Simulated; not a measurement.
# ZrTi2: convergence with smearing width

Input of the first run (smearing width 0.3 eV); the others differ in this setting and in those tied to it:

input.yaml

```yaml
crystal:
  lattice:
    - [4.7244142807, 0.0, 0.0]
    - [-2.3622071403, 4.0914627851, 0.0]
    - [0.0, 0.0, 3.00344532]
  atoms:
    - { symbol: Zr, position: [0.0, 0.0, 0.0] }
    - { symbol: Ti, position: [0.3333333333, 0.6666666667, 0.5] }
    - { symbol: Ti, position: [0.6666666667, 0.3333333333, 0.5] }
hamiltonian:
  xc: r2scan
  pseudopotentials: { kind: paw }
kpoints:
  mp_grid: { grid: [6, 6, 7] }
scf:
  occupations: { method: methfessel_paxton, width: 0.3 }
output:
  forces: true
  stress: true
  eigenvalues: true
```

Potentials or basis: built-in PAW.

Launch:

```console
$ dft run input.yaml --threads 2 --pin off --max-ram 5632MiB --backend cpu --events-out ev --progress --plain --runs-dir out
```

The cell comes from a database or a generator and needn't be the stable form of this composition.

Hardware: 2 threads of Arm Neoverse V2, on a shared host.

Question: The values tried are 0.3 eV, 0.2 eV, 0.15 eV, 0.1 eV, 0.05 eV, 0.025 eV, 0.01 eV, 0.005 eV, loosest first. From which on does the pressure stay within 0.1 GPa of the tightest run that finished?

Answer: From 0.15 eV on.

| smearing width | energy less the tightest run, at zero smearing (meV/atom) | pressure (GPa) | SCF cycles | CPU time (s) | peak memory (GiB) |
| --- | --- | --- | --- | --- | --- |
| 0.3 eV | -2.02 | 0.05 | 9 | 6 | 0.49 |
| 0.2 eV | -0.43 | 0.11 | 9 | 6 | 0.49 |
| 0.15 eV | 0.03 | 0.14 | 9 | 6 | 0.49 |
| 0.1 eV | 0.12 | 0.20 | 9 | 6.4 | 0.48 |
| 0.05 eV | -0.15 | 0.26 | 8 | 5.5 | 0.49 |
| 0.025 eV | -0.04 | 0.24 | 7 | 5.3 | 0.49 |
| 0.01 eV | -0.01 | 0.23 | 8 | 5.5 | 0.49 |
| 0.005 eV | 0.00 | 0.23 | 7 | 5.5 | 0.48 |

Against the tightest run, the energy stays within 1 meV/atom from 0.2 eV on. Narrower smearing needs a denser k mesh, so at a fixed mesh the narrowest width isn't the most accurate. The tightest run that finished is the yardstick and may itself not be fully converged.

Caveat, for the tightest run too: the PAW data sets come from PBE, with cores solved anew for the run's functional, which leaves a small shift of forces and pressure.
